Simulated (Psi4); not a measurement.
**SiHCl3 (trichlorosilane): SVWN5/def2-SVPD**

Aim: the energy change on altering one bond length of SiHCl3 (trichlorosilane) at SVWN5/def2-SVPD, from 2 runs. 

Program for the calculation: Psi4 1.11.

2 further runs of the same task are left out: 1 that didn't finish, 1 set aside as unsound or not needed. Runs told in other sessions of the task aren't counted.

**Measured values to compare with.**

NIST CCCBDB quotes, for the gas: dipole moment 0.86 D.

How close the calculation comes is told below.

### 1 Starting point

The species is SiHCl3 (5 atoms), meant as a singlet with charge 0. As SMILES, `Cl[SiH](Cl)Cl`. The shape is that of a PBE0-D4/def2-TZVP optimisation.

Bond lengths: Cl1–Si2 2.030 Å, Si2–Cl3 2.030 Å, Si2–Cl4 2.030 Å, Si2–H5 1.469 Å. Angles: Cl1–Si2–Cl3 109.5°, Cl1–Si2–Cl4 109.5°, Cl3–Si2–Cl4 109.5°, Cl1–Si2–H5 109.5°, Cl3–Si2–H5 109.4°, Cl4–Si2–H5 109.4°.

### 2 Energy and forces at SVWN5/def2-SVPD

Contents of cl3hsi.xyz:

```xyz
5
Cl3HSi
Cl     1.690930    -0.571430     0.891880
Si    -0.081300    -0.012690     0.075440
Cl     0.017700     1.933700    -0.491290
Cl    -0.476020    -1.170520    -1.544190
H     -1.151310    -0.179060     1.068150
```

Contents of run.py:

```python
import psi4

psi4.set_memory('2200 MB')
psi4.set_num_threads(1)
psi4.core.set_output_file('cl3hsi.out', False)

with open('cl3hsi.xyz') as f:
    atoms = ''.join(f.readlines()[2:])
molecule = psi4.geometry('0 1\n' + atoms + 'symmetry c1')

psi4.set_options({
    'basis': 'def2-SVPD',
    'puream': True,
    'e_convergence': 1e-09,
    'd_convergence': 1e-08,
    'scf_type': 'pk',
    'dft_radial_points': 99,
    'dft_spherical_points': 590,
})

result, w = psi4.gradient('scf', dft_functional={"name": "SVWN5", "x_functionals": {"LDA_X": {}}, "c_functionals": {"LDA_C_VWN": {}}}, return_wfn=True)
psi4.oeprop(w, 'MULLIKEN_CHARGES', 'LOWDIN_CHARGES', 'WIBERG_LOWDIN_INDICES')
print('gradient / Eh bohr^-1')
print(result.np.round(6))
print(f'energy = {w.energy():.10f} Eh')
```

Command:

```console
$ python run.py
```

cl3hsi.out:

```text
[...]
  Running in c1 symmetry.
[...]
  Nuclear repulsion =  338.990847764318517
[...]
  Multiplicity = 1
[...]
  Nalpha       = 33
  Nbeta        = 33
[...]
    Number of basis functions: 113
[...]
   @RKS iter   1: -1664.65729796163077    2.08855e-01   3.29734e-03 DIIS/ADIIS
[...]
   @RKS iter  10: -1664.73303476912247   -2.50111e-12   1.01376e-09 DIIS
[...]
    Orbital Energies [Eh]
    ---------------------
    Doubly Occupied:
       1A   -100.311610     2A   -100.311600     3A   -100.311596
       4A    -65.224430     5A     -9.172103     6A     -9.172102
       7A     -9.172098     8A     -7.036237     9A     -7.036226
      10A     -7.036223    11A     -7.028910    12A     -7.028907
      13A     -7.028869    14A     -7.028847    15A     -7.028830
      16A     -7.028827    17A     -5.132411    18A     -3.578327
      19A     -3.578327    20A     -3.574449    21A     -0.812014
      22A     -0.775259    23A     -0.775258    24A     -0.514936
      25A     -0.408203    26A     -0.408202    27A     -0.400668
      28A     -0.336404    29A     -0.336402    30A     -0.315772
      31A     -0.315770    32A     -0.309436    33A     -0.301255
[...]
  @RKS Final Energy: -1664.73303476912247
   => Energetics <=
    Nuclear Repulsion Energy =            338.9908477643185165
    One-Electron Energy =               -2981.7041825069372862
    Two-Electron Energy =                1078.3587857314082612
    DFT Exchange-Correlation Energy =    -100.3784857579118182
    Empirical Dispersion Energy =           0.0000000000000000
    VV10 Nonlocal Energy =                  0.0000000000000000
    Total Energy =                      -1664.7330347691224688
[...]
 Multipole Moments:
 ------------------------------------------------------------------------------------
     Multipole            Electronic (a.u.)      Nuclear  (a.u.)        Total (a.u.)
 ------------------------------------------------------------------------------------
 L = 1.  Multiply by 2.5417464519 to convert [e a0] to [Debye]
 Dipole X            :          1.4375582           -1.6800177           -0.2424595
 Dipole Y            :          0.2235639           -0.2613269           -0.0377630
 Dipole Z            :         -1.3337119            1.5586836            0.2249717
 Magnitude           :                                                    0.3329038
[...]
  -Total Gradient:
     Atom            X                  Y                   Z
    ------   -----------------  -----------------  -----------------
       1       -0.006535106534     0.001864752988    -0.002402727982
       2        0.001346671445     0.000217013502    -0.001249723959
       3       -0.000772252902    -0.006787375076     0.002357190930
       4        0.000917534977     0.003923689364     0.005976937072
       5        0.005050701373     0.000792764916    -0.004687928748
[...]
  Mulliken Charges: (a.u.)
   Center  Symbol    Alpha    Beta     Spin     Total
       1    CL     8.67818  8.67818  0.00000 -0.35636
       2    SI     6.58699  6.58699  0.00000  0.82602
       3    CL     8.67817  8.67817  0.00000 -0.35635
       4    CL     8.67818  8.67818  0.00000 -0.35636
       5     H     0.37848  0.37848  0.00000  0.24304
   Total alpha = 33.00000, Total beta = 33.00000, Total charge = -0.00000
  Lowdin Charges: (a.u.)
   Center  Symbol    Alpha    Beta     Spin     Total
       1    CL     8.47489  8.47489  0.00000  0.05023
[...]
```

On the terminal:

```text
gradient / Eh bohr^-1
[[-0.006535  0.001865 -0.002403]
 [ 0.001347  0.000217 -0.00125 ]
 [-0.000772 -0.006787  0.002357]
 [ 0.000918  0.003924  0.005977]
 [ 0.005051  0.000793 -0.004688]]
energy = -1664.7330347691 Eh
```

Run time: 15 s. Hardware: 1 thread of AMD EPYC 9R45 (Zen 5), shared host; peak memory 0.71 GiB.

### 3 The distorted shape

Contents of job.inp:

```
memory 2200 MB

molecule m {
  0 1
  Cl
  Si 1 R2
  Cl 2 R3 1 A3
  Cl 2 R4 1 A4 3 D4
  H 2 R5 1 A5 4 D5

  R2 = 2.029671
  R3 = 3.6533
  A3 = 109.49501
  R4 = 2.029674
  A4 = 109.49703
  D4 = 120.05947
  R5 = 1.469038
  A5 = 109.45023
  D5 = 119.97676
  symmetry c1
}

set basis def2-SVPD
set puream true
set e_convergence 1e-09
set d_convergence 1e-08
set scf_type pk
set dft_radial_points 99
set dft_spherical_points 590

gradient("scf", dft_functional={"name": "SVWN5", "x_functionals": {"LDA_X": {}}, "c_functionals": {"LDA_C_VWN": {}}})
print_variables()
```

Command:

```console
$ psi4 job.inp job.out -n 1
```

job.out, cut to the lines that bear on the results:

```text
[...]
  Running in c1 symmetry.
[...]
  Nuclear repulsion =  282.676155888843880
[...]
  Multiplicity = 1
[...]
  Nalpha       = 33
  Nbeta        = 33
[...]
    Number of basis functions: 113
[...]
   @RKS iter   1: -1664.40229100921260    3.17786e-02   4.27740e-03 ADIIS/DIIS
[...]
   @RKS iter  16: -1664.59218292945320    4.54747e-13   2.04007e-09 DIIS
[...]
  @RKS Final Energy: -1664.59218292945320
   => Energetics <=
    Nuclear Repulsion Energy =            282.6761558888438799
    One-Electron Energy =               -2868.4498304118951637
    Two-Electron Energy =                1021.3723268821213424
    DFT Exchange-Correlation Energy =    -100.1908352885232460
    Empirical Dispersion Energy =           0.0000000000000000
    VV10 Nonlocal Energy =                  0.0000000000000000
    Total Energy =                      -1664.5921829294532017
[...]
 Multipole Moments:
 ------------------------------------------------------------------------------------
     Multipole            Electronic (a.u.)      Nuclear  (a.u.)        Total (a.u.)
 ------------------------------------------------------------------------------------
 L = 1.  Multiply by 2.5417464519 to convert [e a0] to [Debye]
 Dipole X            :          1.7592554           -1.8842051           -0.1249497
 Dipole Y            :          0.6402636            1.7731499            2.4134134
 Dipole Z            :         -1.3028386            0.5248664           -0.7779722
 Magnitude           :                                                    2.5387827
[...]
  -Total Gradient:
     Atom            X                  Y                   Z
    ------   -----------------  -----------------  -----------------
       1        0.000364416706     0.005059310434    -0.000841538310
       2       -0.010017782234     0.017024021213     0.000099909581
       3        0.000141847703    -0.027855968700     0.009774828102
       4       -0.000591449251     0.004506217444    -0.002404910842
       5        0.010112170202     0.001263755555    -0.006632974238
[...]
```

Run time: 17 s. Hardware: 1 thread of AMD EPYC 9R45 (Zen 5), shared host; peak memory 0.7 GiB.

### 4 Results

At SVWN5/def2-SVPD:

| quantity | value |
| --- | --- |
| first shape: total energy | -1664.73303 Eh |
| first shape: dipole moment | 0.85 D |
| first shape: HOMO energy | -8.20 eV |
| first shape: LUMO energy | -1.53 eV |
| first shape: HOMO–LUMO gap | 6.66 eV |
| first shape: largest force on an atom | 0.372 eV/Å |
| distorted shape: total energy | -1664.59218 Eh |
| distorted shape: dipole moment | 6.45 D |
| distorted shape: HOMO energy | -6.35 eV |
| distorted shape: LUMO energy | -5.97 eV |
| distorted shape: HOMO–LUMO gap | 0.38 eV |
| distorted shape: largest force on an atom | 1.518 eV/Å |
| energy change with the Si2–Cl3 bond stretched from 2.030 to 3.653 Å | 3.833 eV |

**Reading.** One bond (distorted shape) is far stretched, which a spin-restricted single reference describes badly; a broken-symmetry solution may lie lower. With the Si2–Cl3 bond stretched from 2.030 to 3.653 Å the energy rises by 3.83 eV (370 kJ/mol). The first shape isn't relaxed at this level, so the change isn't measured from a minimum. A restricted reference can't describe the breaking bond well at this length. The largest force (first shape) is 0.37 eV/Å: the shape isn't a stationary point for this species at this level. The measured dipole moment is 0.86 D (NIST CCCBDB); the computed value is 0.01 D (1.6 %) too low.
